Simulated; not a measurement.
# Sc3Al: a test of stability by relaxation, part 2 of 2

Aim: for Sc3Al, disturb the structure and relax it again.

DFT r2SCAN, scalar-relativistic, plane waves, PAW. Earlier steps stand in the parts before.

## 5. Relaxation of the disturbed structure

Contents of input.yaml:

```yaml
crystal:
  lattice:
    - [4.4406538199, 0.00312692, 0.0301541265]
    - [0.00312692, 4.4084569267, -0.0706038901]
    - [0.060308253, -0.1412077802, 8.9071095161]
  atoms:
    - { symbol: Sc, position: [0.4836710836, -0.0001226936, 0.242928394] }
    - { symbol: Sc, position: [0.5062003217, 0.0088868079, 0.7571751781] }
    - { symbol: Sc, position: [-0.0186910805, 0.5080714451, 0.221043326] }
    - { symbol: Sc, position: [0.0387697261, 0.5039795872, 0.7472645585] }
    - { symbol: Sc, position: [0.5218150977, 0.5037069538, 0.4971221531] }
    - { symbol: Sc, position: [0.5138419021, 0.4850631847, 0.0040770183] }
    - { symbol: Al, position: [-0.0460954271, -0.0188806701, 0.5262406516] }
    - { symbol: Al, position: [0.0004883764, 0.0092953851, 0.0041487204] }
basis:
  ecutwfc: 500
kpoints:
  mp_grid: { grid: [8, 8, 4] }
hamiltonian:
  xc: r2scan
scf:
  occupations: { method: gaussian, width: 0.15 }
output:
  forces: true
  stress: true
  eigenvalues: true
relax:
  adjacent_minimum: "off"
  f_tol: 0.01
  max_steps: 80
  cell: { stress_tol: 0.1 }
```

Started as:

```sh
> dft run input.yaml --threads 2 --pin off --max-ram 5120MiB --backend cpu --events-out ev --progress --plain --runs-dir out
```

The log of the run:

```text
Warning: RAYON_NUM_THREADS=2 ignored (pool sized by the plan → 2); use --threads N
Engine: dft, x86_64-unknown-linux-gnu
Pseudopotentials: kind: paw
Pseudopotential: Sc, paw, valence charge 11, recommended cutoff 500 eV (meta_gga), Sc.paw
Pseudopotential: Al, paw, valence charge 3, recommended cutoff 500 eV (meta_gga), Al.paw
Functional definition: r2SCAN
  parameter k0 = 0.174
  parameter k1 = 0.065
  parameter a1 = 4.9479
  exchange = r2scan_x(k0 = k0, k1 = k1, a1 = a1)
  correlation = r2scan_c
Crystal: 8 atoms, lattice volume = 174.317 Å³
Basis set: ecut = 500 eV, 4411 PW (Γ), exchange–correlation on 144×144×288 points (64 copies of the dense FFT grid, shifted against one another)
Bands: 44, of which v1, the nominal top of the filled ones, is band 36 counted from 1 (35 counted from 0)
Symmetry: 1 space group operations
Space group: P1 (ITA 1), of the structure as read, at distance tolerance 5.6e-5 Å
k-points: 132 of 256 (time reversal used)
Non-local potential: Sc, projectors of the file, l = 0: 3, l = 1: 2, l = 2: 3, l = 3: 1
Non-local potential: Al, projectors of the file, l = 0: 2, l = 1: 2, l = 2: 1
PAW form: soft (Blöchl's): semilocal exchange-correlation on the pseudo side does not see the compensation charge
PAW frozen core: Sc, regenerated for the run's functional (the file was generated under x = pbe(κ = 0.804, μ = 0.2195149727645171), c = pbe(β = 0.06672455060314922))
PAW frozen core: Al, regenerated for the run's functional (the file was generated under x = pbe(κ = 0.804, μ = 0.2195149727645171), c = pbe(β = 0.06672455060314922))
PAW one-centre angular grid: Sc, 590 points (default); XC on 160 Gauss nodes
PAW one-centre angular grid: Al, 302 points (default); XC on 160 Gauss nodes
Initial density: superposition of atomic densities (neutral atoms: chi_scale 0, normalization atom), corrected by the library's trained network
Initial wavefunctions: pseudopotential atomic-orbital guess
Functional: x = r2scan, c = r2scan; τ floored in thin density (d = 2e-4 eV/Å³)
SCF iter   1: F=—  HF=-13925.664115 eV  |F-HF|=—  |Δ(HF+E_count)|=         —  Δρ=1.03e-2  dr2=2.62e-1  dr2_τ=3.23e-2  ethr=1.77e-3  ⟨swp⟩=6.8  Hψ=24075  notcnv=0
preconditioner: auto → Kerker (q_TF=auto, 2.354 Å⁻¹)  [metal: Δε(μ)=0.003 eV  Ē_g=3.101 eV  σ=0.150 eV  W_gap=0.01  n_scr=38 (ndim 8)  ℏωp=13.8 eV  f_vac=0.000  D(μ)=10.83/eV (n_scr^D=116)]
SCF iter   2: F=—  HF=-13925.808134 eV  |F-HF|=—  |Δ(HF+E_count)|=   1.44e-1  Δρ=4.42e-3  dr2=5.82e-2  dr2_τ=1.81e-3  ethr=3.64e-4  ⟨swp⟩=3.0  Hψ=12659  notcnv=0  defer=13
SCF iter   3: F=—  HF=-13925.801077 eV  |F-HF|=—  |Δ(HF+E_count)|=   7.06e-3  Δρ=2.38e-3  dr2=3.61e-2  dr2_τ=1.08e-3  ethr=8.08e-5  ⟨swp⟩=2.0  Hψ=7287  notcnv=0  defer=13
SCF iter   4: F=—  HF=-13925.800079 eV  |F-HF|=—  |Δ(HF+E_count)|=   9.98e-4  Δρ=1.02e-3  dr2=3.65e-3  dr2_τ=1.62e-4  ethr=5.02e-5  ⟨swp⟩=1.9  Hψ=6082  notcnv=0  defer=13
SCF iter   5: F=—  HF=-13925.800325 eV  |F-HF|=—  |Δ(HF+E_count)|=   2.46e-4  Δρ=5.95e-4  dr2=2.47e-3  dr2_τ=4.77e-5  ethr=5.07e-6  ⟨swp⟩=2.0  Hψ=6967  notcnv=0  defer=13
SCF iter   6: F=—  HF=-13925.800234 eV  |F-HF|=—  |Δ(HF+E_count)|=   9.06e-5  Δρ=1.66e-4  dr2=8.04e-5  dr2_τ=2.09e-6  ethr=3.43e-6  ⟨swp⟩=1.3  Hψ=5843  notcnv=0  defer=13
SCF iter   7: F=—  HF=-13925.800351 eV  |F-HF|=—  |Δ(HF+E_count)|=   1.17e-4  Δρ=6.63e-5  dr2=1.92e-5  dr2_τ=7.42e-7  ethr=1.12e-7  ⟨swp⟩=2.0  Hψ=7394  notcnv=0  defer=13
SCF iter   8: F=—  HF=-13925.800351 eV  |F-HF|=—  |Δ(HF+E_count)|=   9.22e-8  Δρ=3.14e-5  dr2=3.29e-6  dr2_τ=1.42e-7  ethr=2.67e-8  ⟨swp⟩=2.0  Hψ=7006  notcnv=0  defer=13
SCF iter   9: F=—  HF=-13925.800351 eV  |F-HF|=—  |Δ(HF+E_count)|=   1.36e-7  Δρ=9.59e-6  dr2=2.55e-7  dr2_τ=6.83e-9  ethr=4.57e-9  ⟨swp⟩=2.0  Hψ=7118  notcnv=0  defer=13
SCF iter  10: F=-13925.800351 eV  HF=-13925.800351 eV  |F-HF|=1.64e-8  |Δ(HF+E_count)|=   7.69e-8  Δρ=2.75e-6  dr2=2.30e-8  dr2_τ=1.61e-9  ethr=1.39e-10  ⟨swp⟩=5.7  Hψ=19149  notcnv=0
SCF 1 converged in 10 iterations: F = -13925.800351 eV  dr2 = 2.30e-8
relax step   1: F+E_penalty+E_count = -13925.80035075 eV  Δ(F+E_penalty+E_count) = +0.000e0 eV  max|allowed force component| = 1.154e0 eV/Å  Δτ_max = 0.0000 Å  P = +1.144 GPa  Ω = 174.317 Å³  (10 SCF iters, dr2 threshold 1.00e-7 eV, accepted)
Crystal: 8 atoms, lattice volume = 174.796 Å³
Basis set: ecut = 500 eV, 4425 PW (Γ), exchange–correlation on 144×144×288 points (64 copies of the dense FFT grid, shifted against one another)
Initial density: handed on by an earlier stage of this run
Initial wavefunctions: those handed on with the density
iter 1 solved again at ethr=1.49e-3 eV; its pass at ethr=3.10e-3 eV (dr2=1.07e0 eV) is discarded
SCF iter   1: F=—  HF=-13925.665328 eV  |F-HF|=—  |Δ(HF+E_count)|=         —  Δρ=1.15e-2  dr2=1.08e0  dr2_τ=3.21e0  ethr=1.49e-3  ⟨swp⟩=1.0  Hψ=28847  notcnv=0
preconditioner: auto → Kerker (q_TF=auto, 2.353 Å⁻¹)  [metal: Δε(μ)=0.001 eV  Ē_g=3.013 eV  σ=0.150 eV  W_gap=0.00  n_scr=38 (ndim 8)  ℏωp=13.8 eV  f_vac=0.000  D(μ)=11.72/eV (n_scr^D=134)]
SCF iter   2: F=—  HF=-13926.372110 eV  |F-HF|=—  |Δ(HF+E_count)|=   7.07e-1  Δρ=6.93e-3  dr2=1.94e-1  dr2_τ=1.10e-2  ethr=1.49e-3  ⟨swp⟩=2.5  Hψ=9180  notcnv=0
SCF iter   3: F=—  HF=-13926.361047 eV  |F-HF|=—  |Δ(HF+E_count)|=   1.11e-2  Δρ=3.48e-3  dr2=9.77e-2  dr2_τ=1.52e-3  ethr=2.69e-4  ⟨swp⟩=2.0  Hψ=7748  notcnv=0
SCF iter   4: F=—  HF=-13926.351837 eV  |F-HF|=—  |Δ(HF+E_count)|=   9.21e-3  Δρ=9.77e-4  dr2=4.72e-3  dr2_τ=2.27e-4  ethr=1.36e-4  ⟨swp⟩=2.0  Hψ=6776  notcnv=0
SCF iter   5: F=—  HF=-13926.351710 eV  |F-HF|=—  |Δ(HF+E_count)|=   1.27e-4  Δρ=5.11e-4  dr2=1.20e-3  dr2_τ=4.37e-5  ethr=6.56e-6  ⟨swp⟩=2.0  Hψ=7278  notcnv=0
SCF iter   6: F=—  HF=-13926.351718 eV  |F-HF|=—  |Δ(HF+E_count)|=   8.13e-6  Δρ=2.60e-4  dr2=3.76e-4  dr2_τ=1.16e-5  ethr=1.66e-6  ⟨swp⟩=2.0  Hψ=6607  notcnv=0
SCF iter   7: F=—  HF=-13926.351829 eV  |F-HF|=—  |Δ(HF+E_count)|=   1.11e-4  Δρ=1.27e-4  dr2=4.76e-5  dr2_τ=2.12e-6  ethr=5.22e-7  ⟨swp⟩=1.8  Hψ=6049  notcnv=0
SCF iter   8: F=—  HF=-13926.351830 eV  |F-HF|=—  |Δ(HF+E_count)|=   1.26e-6  Δρ=5.36e-5  dr2=9.45e-6  dr2_τ=4.33e-7  ethr=6.61e-8  ⟨swp⟩=2.0  Hψ=7202  notcnv=0
SCF iter   9: F=-13926.351830 eV  HF=-13926.351830 eV  |F-HF|=1.54e-7  |Δ(HF+E_count)|=   1.23e-7  Δρ=1.60e-5  dr2=6.87e-7  dr2_τ=1.98e-8  ethr=1.11e-9  ⟨swp⟩=3.8  Hψ=20174  notcnv=0
SCF 2 converged in 9 iterations: F = -13926.351830 eV  dr2 = 6.87e-7
relax step   2: F+E_penalty+E_count = -13926.35182976 eV  Δ(F+E_penalty+E_count) = -5.515e-1 eV  max|allowed force component| = 4.782e-1 eV/Å  Δτ_max = 0.1949 Å  P = -0.162 GPa  Ω = 174.796 Å³  energy of the carried Pulay correction = -2.252e-4 eV  (9 SCF iters, dr2 threshold 8.00e-7 eV, accepted)
Crystal: 8 atoms, lattice volume = 173.306 Å³
Basis set: ecut = 500 eV, 4373 PW (Γ), exchange–correlation on 144×144×288 points (64 copies of the dense FFT grid, shifted against one another)
iter 1 solved again at ethr=1.47e-3 eV; its pass at ethr=3.10e-3 eV (dr2=1.06e0 eV) is discarded
SCF iter   1: F=—  HF=-13926.034244 eV  |F-HF|=—  |Δ(HF+E_count)|=         —  Δρ=1.04e-2  dr2=1.12e0  dr2_τ=1.37e0  ethr=1.47e-3  ⟨swp⟩=1.0  Hψ=27912  notcnv=0
preconditioner: auto → Kerker (q_TF=auto, 2.357 Å⁻¹)  [metal: Δε(μ)=0.001 eV  Ē_g=3.027 eV  σ=0.150 eV  W_gap=0.00  n_scr=38 (ndim 8)  ℏωp=13.8 eV  f_vac=0.000  D(μ)=11.67/eV (n_scr^D=140)]
SCF iter   2: F=—  HF=-13926.476118 eV  |F-HF|=—  |Δ(HF+E_count)|=   4.42e-1  Δρ=6.80e-3  dr2=1.78e-1  dr2_τ=1.34e-2  ethr=1.47e-3  ⟨swp⟩=2.3  Hψ=7903  notcnv=0
SCF iter   3: F=—  HF=-13926.466831 eV  |F-HF|=—  |Δ(HF+E_count)|=   9.29e-3  Δρ=2.53e-3  dr2=5.93e-2  dr2_τ=4.98e-4  ethr=2.48e-4  ⟨swp⟩=2.0  Hψ=7892  notcnv=0
SCF iter   4: F=—  HF=-13926.460902 eV  |F-HF|=—  |Δ(HF+E_count)|=   5.93e-3  Δρ=1.11e-3  dr2=9.09e-3  dr2_τ=1.00e-4  ethr=8.24e-5  ⟨swp⟩=1.4  Hψ=6017  notcnv=0
SCF iter   5: F=—  HF=-13926.459935 eV  |F-HF|=—  |Δ(HF+E_count)|=   9.67e-4  Δρ=4.27e-4  dr2=1.12e-3  dr2_τ=3.28e-5  ethr=1.26e-5  ⟨swp⟩=2.0  Hψ=6940  notcnv=0
SCF iter   6: F=—  HF=-13926.459878 eV  |F-HF|=—  |Δ(HF+E_count)|=   5.71e-5  Δρ=2.07e-4  dr2=2.10e-4  dr2_τ=8.70e-6  ethr=1.56e-6  ⟨swp⟩=2.0  Hψ=6814  notcnv=0
SCF iter   7: F=—  HF=-13926.459987 eV  |F-HF|=—  |Δ(HF+E_count)|=   1.09e-4  Δρ=9.96e-5  dr2=2.61e-5  dr2_τ=1.88e-6  ethr=2.92e-7  ⟨swp⟩=2.0  Hψ=6405  notcnv=0
SCF iter   8: F=—  HF=-13926.459989 eV  |F-HF|=—  |Δ(HF+E_count)|=   2.20e-6  Δρ=3.57e-5  dr2=3.31e-6  dr2_τ=1.46e-7  ethr=3.62e-8  ⟨swp⟩=2.0  Hψ=7226  notcnv=0
SCF iter   9: F=-13926.459989 eV  HF=-13926.459989 eV  |F-HF|=1.43e-7  |Δ(HF+E_count)|=   3.44e-7  Δρ=1.07e-5  dr2=3.43e-7  dr2_τ=1.21e-8  ethr=1.11e-9  ⟨swp⟩=6.1  Hψ=22044  notcnv=0
SCF 3 converged in 9 iterations: F = -13926.459989 eV  dr2 = 3.43e-7
relax step   3: F+E_penalty+E_count = -13926.45998923 eV  Δ(F+E_penalty+E_count) = -1.082e-1 eV  max|allowed force component| = 2.396e-2 eV/Å  Δτ_max = 0.1283 Å  P = +0.132 GPa  Ω = 173.306 Å³  energy of the carried Pulay correction = +4.771e-4 eV  (9 SCF iters, dr2 threshold 8.00e-7 eV, accepted)
Crystal: 8 atoms, lattice volume = 173.678 Å³
iter 1 solved again at ethr=1.60e-6 eV; its pass at ethr=3.10e-3 eV (dr2=1.15e-3 eV) is discarded
SCF iter   1: F=—  HF=-13926.453869 eV  |F-HF|=—  |Δ(HF+E_count)|=         —  Δρ=4.70e-4  dr2=1.13e-3  dr2_τ=1.05e-2  ethr=1.60e-6  ⟨swp⟩=2.4  Hψ=23746  notcnv=0
preconditioner: auto → Kerker (q_TF=auto, 2.356 Å⁻¹)  [metal: Δε(μ)=0.031 eV  Ē_g=3.009 eV  σ=0.150 eV  W_gap=0.12  n_scr=38 (ndim 8)  ℏωp=13.8 eV  f_vac=0.000  D(μ)=12.11/eV (n_scr^D=150)]
SCF iter   2: F=—  HF=-13926.460205 eV  |F-HF|=—  |Δ(HF+E_count)|=   6.34e-3  Δρ=2.76e-4  dr2=2.59e-4  dr2_τ=1.26e-5  ethr=1.57e-6  ⟨swp⟩=2.0  Hψ=10583  notcnv=0
SCF iter   3: F=—  HF=-13926.460200 eV  |F-HF|=—  |Δ(HF+E_count)|=   4.97e-6  Δρ=1.65e-4  dr2=1.26e-4  dr2_τ=2.20e-6  ethr=3.60e-7  ⟨swp⟩=2.0  Hψ=6560  notcnv=0
SCF iter   4: F=—  HF=-13926.460193 eV  |F-HF|=—  |Δ(HF+E_count)|=   6.75e-6  Δρ=4.24e-5  dr2=7.05e-6  dr2_τ=2.96e-7  ethr=1.76e-7  ⟨swp⟩=2.0  Hψ=6971  notcnv=0
SCF iter   5: F=—  HF=-13926.460298 eV  |F-HF|=—  |Δ(HF+E_count)|=   1.06e-4  Δρ=2.12e-5  dr2=1.40e-6  dr2_τ=6.72e-8  ethr=9.79e-9  ⟨swp⟩=2.0  Hψ=7155  notcnv=0
SCF iter   6: F=—  HF=-13926.460299 eV  |F-HF|=—  |Δ(HF+E_count)|=   1.34e-7  Δρ=1.21e-5  dr2=6.31e-7  dr2_τ=1.78e-8  ethr=1.95e-9  ⟨swp⟩=2.0  Hψ=6804  notcnv=0
SCF iter   7: F=—  HF=-13926.460299 eV  |F-HF|=—  |Δ(HF+E_count)|=   5.76e-8  Δρ=6.54e-6  dr2=1.12e-7  dr2_τ=4.58e-9  ethr=8.77e-10  ⟨swp⟩=2.0  Hψ=6208  notcnv=0
SCF iter   8: F=-13926.460299 eV  HF=-13926.460299 eV  |F-HF|=2.60e-9  |Δ(HF+E_count)|=   6.04e-9  Δρ=2.58e-6  dr2=1.22e-8  dr2_τ=4.84e-10  ethr=1.08e-10  ⟨swp⟩=4.2  Hψ=17497  notcnv=0
SCF 4 converged in 8 iterations: F = -13926.460299 eV  dr2 = 1.22e-8
relax step   4: F+E_penalty+E_count = -13926.46029866 eV  Δ(F+E_penalty+E_count) = -3.094e-4 eV  max|allowed force component| = 1.145e-3 eV/Å  Δτ_max = 0.0079 Å  P = -0.009 GPa  Ω = 173.678 Å³  energy of the carried Pulay correction = +3.014e-4 eV  (8 SCF iters, dr2 threshold 7.79e-8 eV, accepted)
Initial wavefunctions: pseudopotential atomic-orbital guess (no wavefunctions were taken with the density)
iter 1 solved again at ethr=2.75e-7 eV; its pass at ethr=3.10e-3 eV (dr2=1.98e-4 eV) is discarded
SCF iter   1: F=—  HF=-13926.460042 eV  |F-HF|=—  |Δ(HF+E_count)|=         —  Δρ=5.71e-5  dr2=5.87e-7  dr2_τ=6.86e-6  ethr=2.75e-7  ⟨swp⟩=3.7  Hψ=39077  notcnv=0
preconditioner: auto → Kerker (q_TF=auto, 2.356 Å⁻¹)  [metal: Δε(μ)=0.031 eV  Ē_g=3.009 eV  σ=0.150 eV  W_gap=0.12  n_scr=38 (ndim 8)  ℏωp=13.8 eV  f_vac=0.000  D(μ)=12.10/eV (n_scr^D=150)]
SCF iter   2: F=—  HF=-13926.460152 eV  |F-HF|=—  |Δ(HF+E_count)|=   1.10e-4  Δρ=2.98e-5  dr2=1.66e-7  dr2_τ=3.45e-7  ethr=8.15e-10  ⟨swp⟩=2.7  Hψ=11733  notcnv=0
SCF iter   3: F=—  HF=-13926.460152 eV  |F-HF|=—  |Δ(HF+E_count)|=   5.21e-7  Δρ=1.93e-6  dr2=2.63e-9  dr2_τ=1.42e-9  ethr=2.30e-10  ⟨swp⟩=2.0  Hψ=10551  notcnv=0
SCF iter   4: F=—  HF=-13926.460152 eV  |F-HF|=—  |Δ(HF+E_count)|=   4.74e-9  Δρ=6.76e-7  dr2=1.84e-9  dr2_τ=6.69e-11  ethr=1.00e-12  ⟨swp⟩=4.4  Hψ=18182  notcnv=0
SCF iter   5: F=—  HF=-13926.460152 eV  |F-HF|=—  |Δ(HF+E_count)|=  4.18e-11  Δρ=3.64e-7  dr2=5.88e-10  dr2_τ=1.24e-11  ethr=2.55e-12  ⟨swp⟩=2.0  Hψ=6851  notcnv=0
SCF iter   6: F=-13926.460152 eV  HF=-13926.460152 eV  |F-HF|=4.37e-11  |Δ(HF+E_count)|=  4.73e-11  Δρ=1.90e-7  dr2=1.08e-10  dr2_τ=4.09e-12  ethr=1.00e-12  ⟨swp⟩=3.7  Hψ=15710  notcnv=0
SCF 5 converged in 6 iterations: F = -13926.460152 eV  dr2 = 1.08e-10
relax step   5: F+E_penalty+E_count = -13926.46015245 eV  Δ(F+E_penalty+E_count) = +1.462e-4 eV  max|allowed force component| = 1.173e-3 eV/Å  Δτ_max = 0.0000 Å  P = -0.007 GPa  Ω = 173.678 Å³  stress off target by 1.35e-2 GPa  SCF on the basis re-selected at this cell (its energy is not comparable with the rows above)  (6 SCF iters)
basis re-selected at this cell: Δ(F+E_penalty+E_count) = +1.462e-4 eV, ΔP = +0.001 GPa vs the last step (what re-selecting the basis moved, of the pressure what is left beyond the Pulay correction that the steps carried, after the strain that the cell walked since its last selection, with what the two solves' SCF thresholds leave and, on support functions, any second-order correction that the steps lacked; it is no measure of the basis error at this ecutwfc). This SCF's stress stands 1.35e-2 GPa from its target on what of the cell is left free (relax.cell.stress_tol is 1.00e-1 GPa) and its largest allowed force component is 1.17e-3 eV/Å (relax.f_tol is 1.00e-2 eV/Å): within both
SCF converged after 6 iterations
Free energy (F): -13926.460152 eV
Harris-Foulkes:  -13926.460152 eV  (|F-HF|=4.37e-11)
Internal energy: -13926.324025 eV  (E = F + TS)
E sigma→0 (E₀):  -13926.392089 eV
Entropy (-TS):   -0.136128 eV (-17.016 meV/atom)
Fermi energy:    9.561270 eV
--- Per-component energies (eV) ---
  E_band       = -1038.842739
  E_kinetic    = 1611.423977
  E_local      = -5349.516432  (includes V_loc(G=0)·N_el)
  E_nonlocal   = 513.259459
  E_hartree    = 1888.565850
  E_xc         = -674.540089
  E_vxc        = -911.442241  (∫ρ·V_xc dr)
  E_paw        = -6731.611155  (= ΣΔE_a)
  E_vpaw       = -737.730256  (= ΣTr[D̂ρ^β])
  E_aug_tail   = 0.000027  (compensation charges beyond the density's cutoff)
  E_vtau       = 58.031029  (kinetic-family band-sum trace: ∫τ·v_τ [+ j·A + Jᵃ·Aᵃ] dr)
  E_ewald      = -5182.354494
  E_core_change = -1.551167  (= ΣΔE_core)
  E_smearing   = -0.136128  (= −TS)
  E_closure    = -0.000000  (closes the sum)
  Σ components = -13926.460152   (vs F -13926.460152, Δ=0.00e0)
--- Forces (eV/Å), atoms counted from 1 ---
  atom   1  Sc     0.00023081     0.00080042    -0.00031056
  atom   2  Sc    -0.00010643    -0.00038987     0.00064920
  atom   3  Sc    -0.00012003    -0.00050936     0.00117312
  atom   4  Sc     0.00009999     0.00018367    -0.00072245
  atom   5  Sc    -0.00041085    -0.00043488     0.00001490
  atom   6  Sc     0.00040616     0.00016508    -0.00111552
  atom   7  Al    -0.00021032    -0.00001666     0.00057776
  atom   8  Al     0.00011067     0.00020148    -0.00026658
  max |Σ_I F_I| component: 1.29e-7 eV/Å
--- Stress (GPa, compression-positive) ---
       -0.004233      -0.000359      -0.001787
       -0.000359      -0.008037       0.004366
       -0.001787       0.004366      -0.009729
  P = ⅓ Tr σ = -0.0073 GPa (-0.073 kbar)
--- Band table (eV; the first three rows and the last of 132) ---
  k-point 0: bands = ["-42.0946", "-42.0608", "-42.0270", "-41.9935", "-41.9935", "-41.9930", "-19.9107", "-19.9106", "-19.9105", "-19.8347", "-19.8347", "-19.7337", "-19.7168", "-19.6839", "-19.6839", "-19.6541", "-19.6453", "-19.6453", "-19.6452", "-19.5531", "-19.5531", "-19.5141", "-19.5140", "-19.5140", "2.2132", "3.6868", "5.1819", "6.8306", "8.0746", "8.5083", "8.5086", "8.6293", "8.6298", "9.1542", "9.1543", "9.1545", "9.7202", "9.7236", "10.0285", "10.0290", "10.0298", "10.4321", "10.4325", "11.1827"]
  k-point 1: bands = ["-42.0911", "-42.0688", "-42.0191", "-41.9969", "-41.9935", "-41.9931", "-19.9018", "-19.9018", "-19.8974", "-19.8494", "-19.8494", "-19.7995", "-19.6742", "-19.6741", "-19.6528", "-19.6483", "-19.6483", "-19.6473", "-19.6465", "-19.5479", "-19.5479", "-19.5310", "-19.5200", "-19.5200", "2.3466", "3.2935", "5.7109", "6.8570", "7.9202", "8.1108", "8.6394", "8.6928", "8.6932", "9.0600", "9.0603", "9.2162", "9.4694", "9.6042", "10.0703", "10.0710", "10.2490", "10.3502", "10.3505", "11.0531"]
  k-point 2: bands = ["-42.0817", "-42.0815", "-42.0064", "-42.0062", "-41.9935", "-41.9932", "-19.8784", "-19.8784", "-19.8782", "-19.8781", "-19.8590", "-19.8589", "-19.6584", "-19.6583", "-19.6581", "-19.6580", "-19.6498", "-19.6496", "-19.5788", "-19.5786", "-19.5345", "-19.5345", "-19.5342", "-19.5342", "2.7306", "2.7307", "6.5582", "6.5582", "7.7240", "7.7242", "8.8613", "8.8619", "8.8619", "8.8622", "9.0010", "9.0011", "9.3863", "9.3865", "10.1917", "10.1920", "10.1921", "10.1924", "10.6467", "10.6471"]
  k-point 131: bands = ["-42.0267", "-42.0267", "-42.0266", "-42.0264", "-42.0264", "-42.0263", "-20.0006", "-20.0005", "-19.8670", "-19.8667", "-19.8134", "-19.8133", "-19.8131", "-19.8129", "-19.6008", "-19.6006", "-19.5651", "-19.5650", "-19.5648", "-19.5648", "-19.5342", "-19.5339", "-19.5152", "-19.5149", "4.6042", "4.6043", "6.9336", "6.9336", "6.9337", "6.9338", "7.9363", "7.9364", "8.2974", "8.2975", "9.3146", "9.3149", "9.3157", "9.3158", "9.6197", "9.6199", "11.0215", "11.0219", "11.0219", "11.0221"]
--- Relaxed structure (4 steps of the walk, 4 accepted, 1 SCFs on fresh bases) ---
  F+E_penalty+E_count = -13926.46015245 eV   max|allowed force component| = 1.173e-3 eV/Å   (the final SCF, on the basis selected at the relaxed cell)
  cell:  # Å, volume = 173.6776 Å³
    - [4.428080868216353, 1.4681335236109005e-5, 7.383456165479738e-5]
    - [1.4408541264509763e-5, 4.428361004652949, -0.00017743114838965346]
    - [0.00014237984167687207, -0.00035439517427976464, 8.85697184066546]
  atoms:
    - { symbol: Sc, position: [0.49998869890930486, -2.1030295095340216e-5, 0.250036694707132] }
    - { symbol: Sc, position: [0.5000069088709498, 1.3365802824897793e-5, 0.7499609008067243] }
    - { symbol: Sc, position: [8.136788769021294e-7, 0.5000149778634317, 0.24994707346282174] }
    - { symbol: Sc, position: [-8.744593609762612e-7, 0.4999939027370458, 0.7500484337084801] }
    - { symbol: Sc, position: [0.5000270695486209, 0.5000229326261766, 0.49999375367732907] }
    - { symbol: Sc, position: [0.4999734244363502, 0.49998382659134183, 1.8404034894023935e-5] }
    - { symbol: Al, position: [1.7214830191329505e-5, 6.737683577207412e-6, 0.4999883289415138] }
    - { symbol: Al, position: [-1.3255814932507773e-5, -1.4712909302466837e-5, 6.410661105338405e-6] }
```

Wall time 5.7 min (2 threads of Intel Xeon Platinum 8488C (Sapphire Rapids), shared host); peak memory 1.5 GiB.

Relaxation path:

```csv
step,E - E(step 1) (eV/cell),largest force component (eV/Å),pressure (GPa),volume (Å³)
1,0.0000,1.1535,1.14,174.32
2,-0.5515,0.4782,-0.16,174.80
3,-0.6596,0.0240,0.13,173.31
4,-0.6599,0.0011,-0.01,173.68
5,-0.6598,0.0012,-0.01,173.68
```

Step 1 is the start. Step 5 repeats the geometry before it on a plane-wave basis chosen anew for that cell, so its energy need not be comparable with the rows above.

|  | before | after | change |
| --- | --- | --- | --- |
| a (Å) | 4.441 | 4.428 | -0.3 % |
| b (Å) | 4.409 | 4.428 | +0.4 % |
| c (Å) | 8.908 | 8.857 | -0.6 % |
| α (°) | 91.83 | 90.00 | -2.0 % |
| β (°) | 89.22 | 90.00 | +0.9 % |
| γ (°) | 89.93 | 90.00 | +0.1 % |
| volume (Å³/atom) | 21.79 | 21.71 | -0.4 % |
| shortest distance (Å) | 2.841 | 3.131 | +10.2 % |
| space group (0.01 Å) | P1 | Pm-3m | changed |

## 6. Summary of results

What follows sums up all 2 parts. Changes of volume or cell count from the first structure of part 1.

| quantity | value |
| --- | --- |
| cost of the disturbance | 82.5 meV/atom |
| end of the relaxation, from the reference | -0.0 meV/atom |
| final space group | Pm-3m (tolerance 0.05 Å; reference Pm-3m) |
| volume change | +0.10 % |

What this shows: It comes back to the reference (within 1.5 meV/atom), so the structure resists this disturbance.
